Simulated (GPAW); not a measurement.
# Mn2Ge (F-43m) in GPAW: notebook

One crystal, Mn2Ge, is run at these levels: PBEsol; tasks: single point.

All numbers are computed with GPAW 26.7.0; they aren't measurements. Logs are shortened: lines on timing, memory, paths and dates and some standing lists are left out, and cuts for length are marked. The log counts tension as positive stress, the text compression.

### 1 The structure

The structure is cubic, space group F-43m (No. 216). The conventional cell has a = 5.462 Å, b = 5.462 Å, c = 5.462 Å, α = 90.00°, β = 90.00°, γ = 90.00°. Around Ge (site symmetry -43m) lie 4 Mn at 2.37 Å. Mn (site symmetry -43m) has 4 Mn at 2.37 Å as nearest neighbours. Around Mn (site symmetry -43m) lie 4 Ge at 2.37 Å and 4 Mn at 2.37 Å.

The cell comes from a database or a generator and needn't be the stable form of this composition.

### 2 Single point, PBEsol

The input, run.py:

```python
from ase import Atoms
from ase.dft.bandgap import bandgap
from ase.io import write
from ase.units import GPa
from gpaw import GPAW, PW, setup_paths

setup_paths.insert(0, '.')

atoms = Atoms(['Ge', 'Mn', 'Mn'],
              cell=[[0.0, 2.730959, 2.730959],
                    [2.730959, 0.0, 2.730959],
                    [2.730959, 2.730959, 0.0]],
              scaled_positions=[[0.75, 0.75, 0.75],
                                [0.25, 0.25, 0.25],
                                [0.0, 0.0, 0.0]],
              pbc=True)

calc = GPAW(mode=PW(600),
            xc='PBEsol',
            kpts={'size': (8, 8, 8), 'gamma': True},
            occupations={'name': 'fermi-dirac', 'width': 0.05},
            nbands=32,
            convergence={'density': 1e-05, 'energy': 1e-05},
            maxiter=150,
            txt='gpaw.txt')
atoms.calc = calc
energy = atoms.get_potential_energy()
forces = atoms.get_forces()
stress = atoms.get_stress()
calc.write('gs.gpw')
write('result.traj', atoms)
print(f'Energy: {energy:.6f} eV')
print('Forces (eV/A):')
print(forces.round(4))
print('Stress (GPa):', (stress / GPa).round(3))
print('Fermi level:', round(calc.get_fermi_level(), 4), 'eV')
print(f'Gap: {bandgap(calc)[0]:.4f} eV, direct: {bandgap(calc, direct=True)[0]:.4f} eV')
```

Potentials or basis: PAW data sets generated in the run's folder for this functional, pw.

The run is started by

```sh
$ gpaw-setup -f PBEsol Ge Mn
$ OMP_NUM_THREADS=1 python run.py
```

gpaw.txt:

```text
__  _  _
 | _ |_)|_||  |
 |__||  | ||/\| - 26.7.0

Input parameters:
  mode=PW(ecut=600.0),
  convergence={'density': 1e-05, 'energy': 1e-05},
  kpts=MonkhorstPack(size=(8, 8, 8), gamma=True),
  maxiter=150,
  nbands=32,
  occupations=Occupations(name='fermi-dirac', width=0.05),
  xc=XC(name='PBEsol')

Diagonalizing LCAO Hamiltonian
Converting LCAO to pw mode

                    Ge

           Mn

       Mn

Atoms  # Å, Bohr magnetons
|   | symbol |        x |        y |        z |    initial magnetic moments |
|---|--------|----------|----------|----------|-----------------------------|
| 0 |     Ge | 4.096438 | 4.096438 | 4.096438 | ( 0.0000,  0.0000,  0.0000) |
| 1 |     Mn | 1.365479 | 1.365479 | 1.365479 | ( 0.0000,  0.0000,  0.0000) |
| 2 |     Mn | 0.000000 | 0.000000 | 0.000000 | ( 0.0000,  0.0000,  0.0000) |

Unit cell  # Å
| periodic |        x |        y |        z |  lengths |    angles |
|----------|----------|----------|----------|----------|-----------|
|      yes | 0.000000 | 2.730959 | 2.730959 | 3.862159 | 60.000000 |
|      yes | 2.730959 | 0.000000 | 2.730959 | 3.862159 | 60.000000 |
|      yes | 2.730959 | 2.730959 | 0.000000 | 3.862159 | 60.000000 |

Number of symmetries: 24
Symmetry operations  # r_c * U_cc + t_c -> r_c
|    | kind |            matrix            |
|----|------|------------------------------|
|  0 |  E   |  1, 0, 0,  0, 1, 0,  0, 0, 1 |
|  1 |  σ   |  1, 0, 0,  0, 0, 1,  0, 1, 0 |
|  2 |  σ   |  1, 0,-1,  0, 1,-1,  0, 0,-1 |
|  3 |  C3  |  1, 0,-1,  0, 0,-1,  0, 1,-1 |
|  4 |  C3  |  1,-1, 0,  0,-1, 1,  0,-1, 0 |
|  5 |  σ   |  1,-1, 0,  0,-1, 0,  0,-1, 1 |
|  6 |  σ   |  0, 1, 0,  1, 0, 0,  0, 0, 1 |
|  7 |  C3  |  0, 1, 0,  0, 0, 1,  1, 0, 0 |
|  8 |  C2  |  0, 1,-1,  1, 0,-1,  0, 0,-1 |
|  9 |  S4  |  0, 1,-1,  0, 0,-1,  1, 0,-1 |
| 10 |  C3  |  0, 0, 1,  1, 0, 0,  0, 1, 0 |
| 11 |  σ   |  0, 0, 1,  0, 1, 0,  1, 0, 0 |
| 12 |  S4  |  0, 0,-1,  1, 0,-1,  0, 1,-1 |
| 13 |  C3  |  0, 0,-1,  0, 1,-1,  1, 0,-1 |
| 14 |  S4  |  0,-1, 1,  1,-1, 0,  0,-1, 0 |
| 15 |  C2  |  0,-1, 1,  0,-1, 0,  1,-1, 0 |
| 16 |  C3  |  0,-1, 0,  1,-1, 0,  0,-1, 1 |
| 17 |  S4  |  0,-1, 0,  0,-1, 1,  1,-1, 0 |
| 18 |  S4  | -1, 1, 0, -1, 0, 1, -1, 0, 0 |
| 19 |  C3  | -1, 1, 0, -1, 0, 0, -1, 0, 1 |
| 20 |  C3  | -1, 0, 1, -1, 1, 0, -1, 0, 0 |
| 21 |  S4  | -1, 0, 1, -1, 0, 0, -1, 1, 0 |
| 22 |  σ   | -1, 0, 0, -1, 1, 0, -1, 0, 1 |
| 23 |  C2  | -1, 0, 0, -1, 0, 1, -1, 1, 0 |

BZ-sampling:
  Number of BZ points: 512
  Number of IBZ points: 29

  Monkhorst-Pack size: [8, 8, 8]
  Monkhorst-Pack shift: [0.0625, 0.0625, 0.0625]

K-points  # in reciprocal-cell coordinates
|     |                                coordinates |     weight |
|-----|--------------------------------------------|------------|
|   0 | (  0.00000000,   0.00000000,   0.00000000) | 0.00195312 |
|   1 | (  0.12500000,   0.12500000,   0.00000000) | 0.01171875 |
|   2 | (  0.12500000,   0.12500000,   0.12500000) | 0.01562500 |
|   3 | (  0.25000000,   0.12500000,   0.12500000) | 0.02343750 |
|   4 | (  0.25000000,   0.25000000,   0.00000000) | 0.01171875 |
|   5 | (  0.25000000,   0.25000000,   0.12500000) | 0.04687500 |
|   6 | (  0.25000000,   0.25000000,   0.25000000) | 0.01562500 |
|   7 | (  0.37500000,   0.25000000,  -0.37500000) | 0.04687500 |
|   8 | (  0.37500000,   0.25000000,   0.12500000) | 0.04687500 |
|   9 | (  0.37500000,   0.25000000,   0.25000000) | 0.04687500 |
| ... |                                            |            |
|  28 | (  0.50000000,   0.50000000,   0.50000000) | 0.00781250 |

Plane wave coefficients: 1380
Cutoff: 600.0 eV

Spin-components: 1 (collinear spins)
Bands:           32
Projectors:      17
Spin-degeneracy: 2
Datatype:        complex128

Parallelization:
  kpt:    1
  domain: 1
  band:   1

Density:
  Valence electrons: 34.0
  Components: 1
  Grid points: [24 24 24]
  Charge: 0.0  # |e|

Potential:
  Grid points: [24 24 24]

species:
  Ge:
    name:    Germanium
    Z:       32.0
    valence: 4
    core:    28
    charge:  0.0  # [|e|]
    compensation charges:
      type: gauss
      rc: 0.32  # [Å]
      lmax: 2
    cutoffs:
      filter: 1.77  # [Å]
      core: 3.42  # [Å]
    projectors
    | kind |    occ | energy [eV] | rcut [Å] |
    |------|--------|-------------|----------|
    |   4s |  2.000 |     -11.738 |    1.005 |
    |   4p |  2.000 |      -3.898 |    1.005 |
    |    s |        |      15.473 |    1.005 |
    |    p |        |      23.314 |    1.005 |
    |    d |        |       0.000 |    1.005 |

    Using partial waves for Ge as LCAO basis

  Mn:
    name:    Manganese
    Z:       25.0
    valence: 15
    core:    10
    charge:  0.0  # [|e|]
    compensation charges:
      type: gauss
      rc: 0.38  # [Å]
      lmax: 2
    cutoffs:
      filter: 2.14  # [Å]
      core: 0.86  # [Å]
    projectors
    | kind |    occ | energy [eV] | rcut [Å] |
    |------|--------|-------------|----------|
    |   3s |  2.000 |     -85.624 |    1.275 |
    |   4s |  2.000 |      -5.124 |    1.275 |
    |   3p |  6.000 |     -54.486 |    1.281 |
    |   4p |  0.000 |      -1.348 |    1.281 |
    |   3d |  5.000 |      -6.794 |    1.138 |
    |    d |        |      20.417 |    1.138 |

    Using partial waves for Mn as LCAO basis

Reference energy: -120022.385296  # eV

eigensolver:
  PPCG
  Converge bands: occupied
  niter=2

density mixing:
  MSR1-Mixer
  Pratt-step length: 0.05
  Maximum mixing coefficient: 0.75
  Old densities: 10
  SVD Regularization: 0.005
  Good broyden scale: 1.0
  Trust region scale: 1.0
  Backstep threshold: 4.0
  History deletion threshold: 6.0
  Fourier metric: weight=20.0, sigma=0.015

occupation numbers:
  Fermi-Dirac:
    width: 0.0500  # eV

poisson solver:
  ecut: 4800.0  # eV

xc functional:
  name: PBEsol with 2 nearest neighbor stencil

convergence criteria:
- Maximum integral of absolute [dens]ity change: 1e-05 electrons / valence electron
- Maximum [total energy] change in last 3 cyles: 1e-05 eV / valence electron
- Maximum integral of absolute [eigenst]ate change: 4e-08 eV^2 / valence electron
maximum number of iterations: 150

SCF iterations
|iter     | |      energy | eigst |  dens |
|---------|-|-------------|-------|-------|
|iter:   1| |  -26.174896 | +0.28 |       |
|iter:   2| |  -25.809006 | -2.20 | -1.06 |
|iter:   3| |  -25.739694 | -3.76 | -1.28 |
|iter:   4| |  -25.560204 | -2.80 | -1.39 |
|iter:   5| |  -25.468294 | -2.96 | -1.47 |
|iter:   6| |  -25.461223 | -3.56 | -1.87 |
|iter:   7| |  -25.462062 | -4.73 | -2.13 |
|iter:   8| |  -25.463894 | -4.21 | -2.34 |
|iter:   9| |  -25.463944 | -6.05 | -2.90 |
|iter:  10| |  -25.463967c| -6.23 | -3.38 |
|iter:  11| |  -25.463975c| -7.92c| -3.92 |
|iter:  12| |  -25.463974c| -7.62c| -4.47 |
|iter:  13| |  -25.463974c| -8.26c| -4.99 |
|iter:  14| |  -25.463974c| -9.06c| -5.42c|

Converged in 14 steps
Energy contributions relative to reference atoms: (reference = -120022.385296)

Energy contributions:
  Kinetic:           8.204128
  Coulomb:          -7.275674
  Zero:              0.446384
  External:          0.000000
  Xc:              -26.830316
  Entropy:          -0.016992
  Spinorbit:         0.000000
  ----------------------------
  Free energy:     -25.472470
  Extrapolated:    -25.463974

dipole moment: (-11.890366, -11.890366, -11.890366)  # |e|*Ang

Fermi level: 8.721
Eigenvalues  # (at kpt = [0.000, 0.000, 0.000])
| band index |      eig [eV] | occ [0-2] |
|------------|---------------|-----------|
|          0 |       -70.137 |     2.000 |
|        ... |               |           |
|          9 |         6.096 |     2.000 |
|         10 |         6.096 |     2.000 |
|         11 |         6.096 |     2.000 |
|         12 |         6.467 |     2.000 |
|         13 |         6.467 |     2.000 |
|         14 |         7.700 |     2.000 |
[... 8 lines left out ...]
|         23 |        17.713 |     0.000 |
|         24 |        17.713 |     0.000 |
|        ... |               |           |
|         31 |        23.281 |     0.000 |

No gap
No difference between direct/indirect transitions

Forces  # eV/Ang
|        x |        y |        z |
|----------|----------|----------|
| -0.00000 |  0.00000 | -0.00000 |  # Ge   0
|  0.00000 | -0.00000 | -0.00000 |  # Mn   1
|  0.00000 | -0.00000 | -0.00000 |  # Mn   2

Stress tensor  # eV/Ang^3
|         x |         y |         z |
|-----------|-----------|-----------|
|  0.040229 |  0.000000 | -0.000000 |
|  0.000000 |  0.040229 | -0.000000 |
| -0.000000 | -0.000000 |  0.040229 |

# Writing to gs.gpw (mode='')
```

Run time: 37 s. Hardware: 1 thread of Arm Neoverse V2, shared host; peak memory 0.18 GiB.

Results:

- Free energy: -25.4725 eV
- Pressure: -6.4 GPa
- Band gap on the k mesh: none (metal or under the smearing width)

### 3 Single point, PBEsol, collinear spin, ferromagnetic start

run.py, as its differences from that of step 2:

```diff
@@ -16,2 +16,3 @@
               pbc=True)
+atoms.set_initial_magnetic_moments([0.0, 4.0, 4.0])
 
@@ -35,2 +36,3 @@
 print('Stress (GPa):', (stress / GPa).round(3))
+print('Moments:', calc.get_magnetic_moments().round(3))
 print('Fermi level:', round(calc.get_fermi_level(), 4), 'eV')
```

Potentials or basis: PAW data sets generated in the run's folder for this functional, pw.

The run is started by

```sh
$ gpaw-setup -f PBEsol Ge Mn
$ OMP_NUM_THREADS=1 python run.py
```

It took 2.3 min on 1 thread of Arm Neoverse V2, shared host; peak memory 0.21 GiB.

The run converged. Its results:

```yaml
Free_energy: -25.4725 eV
Pressure: -6.4 GPa
Band_gap_on_the_k_mesh: none (metal or under the smearing width)
Net_moment: 0.00 μB per cell
```

Levels at points of the mesh, in eV from the Fermi level:
Spin up:
| k point | band 14 | band 15 | band 16 | band 17 | band 18 | band 19 | band 20 | band 21 |
| --- | --- | --- | --- | --- | --- | --- | --- | --- |
| (0.00, 0.00, 0.00) | -2.25 | -1.02 | -1.02 | -1.02 | 1.19 | 1.19 | 5.24 | 5.24 |
| (0.50, 0.50, 0.00) | -1.92 | -0.95 | -0.95 | -0.67 | -0.36 | 0.63 | 1.14 | 1.14 |
| (0.50, 0.50, 0.50) | -1.77 | -1.59 | 0.07 | 0.07 | 0.72 | 0.72 | 1.09 | 4.48 |
Spin down:
```
           k point  band 14  band 15  band 16  band 17  band 18  band 19  band 20  band 21
(0.00, 0.00, 0.00)    -2.25    -1.02    -1.02    -1.02     1.19     1.19     5.24     5.24
(0.50, 0.50, 0.00)    -1.92    -0.95    -0.95    -0.67    -0.36     0.63     1.14     1.14
(0.50, 0.50, 0.50)    -1.77    -1.59     0.07     0.07     0.72     0.72     1.09     4.48
```

Caveat: the starting moments collapsed, and a magnetic state may lie lower.

### 4 Single point, PBEsol, collinear spin, antiferromagnetic start

run.py, as its differences from that of step 3:

```diff
@@ -16,3 +16,3 @@
               pbc=True)
-atoms.set_initial_magnetic_moments([0.0, 4.0, 4.0])
+atoms.set_initial_magnetic_moments([0.0, 4.0, -4.0])
```

Potentials or basis: PAW data sets generated in the run's folder for this functional, pw.

The run is started by

```sh
$ gpaw-setup -f PBEsol Ge Mn
$ OMP_NUM_THREADS=1 python run.py
```

gpaw.txt:

```text
__  _  _
 | _ |_)|_||  |
 |__||  | ||/\| - 26.7.0

Input parameters:
  mode=PW(ecut=600.0),
  convergence={'density': 1e-05, 'energy': 1e-05},
  kpts=MonkhorstPack(size=(8, 8, 8), gamma=True),
  maxiter=150,
  nbands=32,
  occupations=Occupations(name='fermi-dirac', width=0.05),
  xc=XC(name='PBEsol')

Diagonalizing LCAO Hamiltonian
Converting LCAO to pw mode

                    Ge

           Mn

       Mn

Atoms  # Å, Bohr magnetons
|   | symbol |        x |        y |        z |    initial magnetic moments |
|---|--------|----------|----------|----------|-----------------------------|
| 0 |     Ge | 4.096438 | 4.096438 | 4.096438 | ( 0.0000,  0.0000,  0.0000) |
| 1 |     Mn | 1.365479 | 1.365479 | 1.365479 | ( 0.0000,  0.0000,  4.0000) |
| 2 |     Mn | 0.000000 | 0.000000 | 0.000000 | ( 0.0000,  0.0000, -4.0000) |

Unit cell  # Å
| periodic |        x |        y |        z |  lengths |    angles |
|----------|----------|----------|----------|----------|-----------|
|      yes | 0.000000 | 2.730959 | 2.730959 | 3.862159 | 60.000000 |
|      yes | 2.730959 | 0.000000 | 2.730959 | 3.862159 | 60.000000 |
|      yes | 2.730959 | 2.730959 | 0.000000 | 3.862159 | 60.000000 |

Number of symmetries: 24
Symmetry operations  # r_c * U_cc + t_c -> r_c
|    | kind |            matrix            |
|----|------|------------------------------|
|  0 |  E   |  1, 0, 0,  0, 1, 0,  0, 0, 1 |
|  1 |  σ   |  1, 0, 0,  0, 0, 1,  0, 1, 0 |
|  2 |  σ   |  1, 0,-1,  0, 1,-1,  0, 0,-1 |
|  3 |  C3  |  1, 0,-1,  0, 0,-1,  0, 1,-1 |
|  4 |  C3  |  1,-1, 0,  0,-1, 1,  0,-1, 0 |
|  5 |  σ   |  1,-1, 0,  0,-1, 0,  0,-1, 1 |
[... 168 lines left out ...]

Converged in 15 steps
Energy contributions relative to reference atoms: (reference = -120022.385296)

Energy contributions:
  Kinetic:          17.050204
  Coulomb:         -14.423323
  Zero:              0.423632
  External:          0.000000
  Xc:              -28.627268
  Entropy:          -0.006487
  Spinorbit:         0.000000
  ----------------------------
  Free energy:     -25.583241
  Extrapolated:    -25.579998

dipole moment: (-11.900332, -11.900332, -11.900332)  # |e|*Ang

Total magnetic moment: (0.000000, 0.000000, -0.001492)

Local magnetic moments
|        x |        y |         z |
|----------|----------|-----------|
| 0.000000 | 0.000000 | -0.017730 |  # Ge   0
| 0.000000 | 0.000000 |  1.586833 |  # Mn   1
| 0.000000 | 0.000000 | -1.534359 |  # Mn   2

Fermi level: 8.893
Eigenvalues  # (at kpt = [0.000, 0.000, 0.000])
| band index |      eig [eV] | occ [0-1] |      eig [eV] | occ [0-1] |
|------------|---------------|-----------|---------------|-----------|
|          0 |       -70.818 |     1.000 |       -70.563 |     1.000 |
|        ... |               |           |               |           |
|          9 |         6.294 |     1.000 |         5.789 |     1.000 |
|         10 |         6.294 |     1.000 |         5.789 |     1.000 |
|         11 |         6.294 |     1.000 |         5.789 |     1.000 |
|         12 |         6.327 |     1.000 |         6.381 |     1.000 |
|         13 |         6.327 |     1.000 |         6.381 |     1.000 |
|         14 |         7.389 |     1.000 |         8.250 |     1.000 |
[... 8 lines left out ...]
|         23 |        17.730 |     0.000 |        17.808 |     0.000 |
|         24 |        17.730 |     0.000 |        17.808 |     0.000 |
|        ... |               |           |               |           |
|         31 |        23.343 |     0.000 |        23.345 |     0.000 |

No gap
No difference between direct/indirect transitions

Forces  # eV/Ang
|        x |        y |        z |
|----------|----------|----------|
| -0.00000 |  0.00000 | -0.00000 |  # Ge   0
|  0.00000 | -0.00000 |  0.00000 |  # Mn   1
|  0.00000 | -0.00000 | -0.00000 |  # Mn   2

Stress tensor  # eV/Ang^3
|         x |         y |         z |
|-----------|-----------|-----------|
| -0.003289 |  0.000000 |  0.000000 |
|  0.000000 | -0.003289 |  0.000000 |
|  0.000000 |  0.000000 | -0.003289 |

# Writing to gs.gpw (mode='')
```

It took 77 s on 1 thread of Arm Neoverse V2, shared host; peak memory 0.21 GiB.

What came out:

```yaml
Free_energy: -25.5832 eV
Pressure: 0.5 GPa
Band_gap_on_the_k_mesh: none (metal or under the smearing width)
Net_moment: 0.00 μB per cell
Site_moments: Ge -0.02; Mn +1.59, -1.53 μB
```

Levels at points of the mesh, in eV from the Fermi level:
Spin up:
| k point | band 15 | band 16 | band 17 | band 18 | band 19 | band 20 |
| --- | --- | --- | --- | --- | --- | --- |
| (0.00, 0.00, 0.00) | -1.50 | -1.50 | -1.50 | 1.27 | 1.27 | 5.15 |
| (0.50, 0.50, 0.00) | -1.51 | -1.20 | -1.20 | -0.14 | 0.27 | 1.06 |
| (0.50, 0.50, 0.50) | -1.83 | 0.08 | 0.08 | 0.69 | 0.69 | 0.96 |
Spin down:
```
           k point  band 14  band 15  band 16  band 17  band 18  band 19  band 20  band 21
(0.00, 0.00, 0.00)    -2.51    -0.64    -0.64    -0.64     1.23     1.23     4.84     4.84
(0.50, 0.50, 0.00)    -2.28    -1.34    -1.01    -1.01     0.08     1.02     1.24     1.24
(0.50, 0.50, 0.50)    -2.04    -1.86    -0.26    -0.26     0.99     0.99     1.22     4.61
```

### 5 Single point, PBEsol, collinear spin, ferromagnetic start

run.py, as its differences from that of step 4:

```diff
@@ -16,3 +16,3 @@
               pbc=True)
-atoms.set_initial_magnetic_moments([0.0, 4.0, -4.0])
+atoms.set_initial_magnetic_moments([0.0, 5.5, 5.5])
```

The run is started by

```sh
$ gpaw-setup -f PBEsol Ge Mn
$ OMP_NUM_THREADS=1 python run.py
```

Run time: 4 min. Hardware: 1 thread of Arm Neoverse V2, shared host; peak memory 0.21 GiB.

The run converged. Its results:

```yaml
Free_energy: -25.5832 eV
Pressure: 0.5 GPa
Band_gap_on_the_k_mesh: none (metal or under the smearing width)
Net_moment: 0.00 μB per cell
Site_moments: Ge -0.02; Mn +1.59, -1.53 μB
```

Levels at points of the mesh, in eV from the Fermi level:
Spin up:
```csv
k point,band 13,band 14,band 15,band 16,band 17,band 18,band 19,band 20,band 21,band 22
"(0.00, 0.00, 0.00)",-2.57,-2.57,-1.50,-1.50,-1.50,1.27,1.27,5.15,5.38,5.38
"(0.50, 0.50, 0.00)",-2.06,-2.06,-1.51,-1.20,-1.20,-0.14,0.27,1.06,1.06,1.72
"(0.50, 0.50, 0.50)",-2.06,-2.06,-1.83,0.08,0.08,0.69,0.69,0.96,4.21,4.21
```
Spin down:
| k point | band 15 | band 16 | band 17 | band 18 | band 19 | band 20 |
| --- | --- | --- | --- | --- | --- | --- |
| (0.00, 0.00, 0.00) | -0.64 | -0.64 | -0.64 | 1.23 | 1.23 | 4.84 |
| (0.50, 0.50, 0.00) | -1.34 | -1.01 | -1.01 | 0.08 | 1.02 | 1.24 |
| (0.50, 0.50, 0.50) | -1.86 | -0.26 | -0.26 | 0.99 | 0.99 | 1.22 |

Caveat: the moment fell far below its start of 5.5 μB, so a state of higher moment may lie lower in energy.

(Continued in part 2 of 2.)
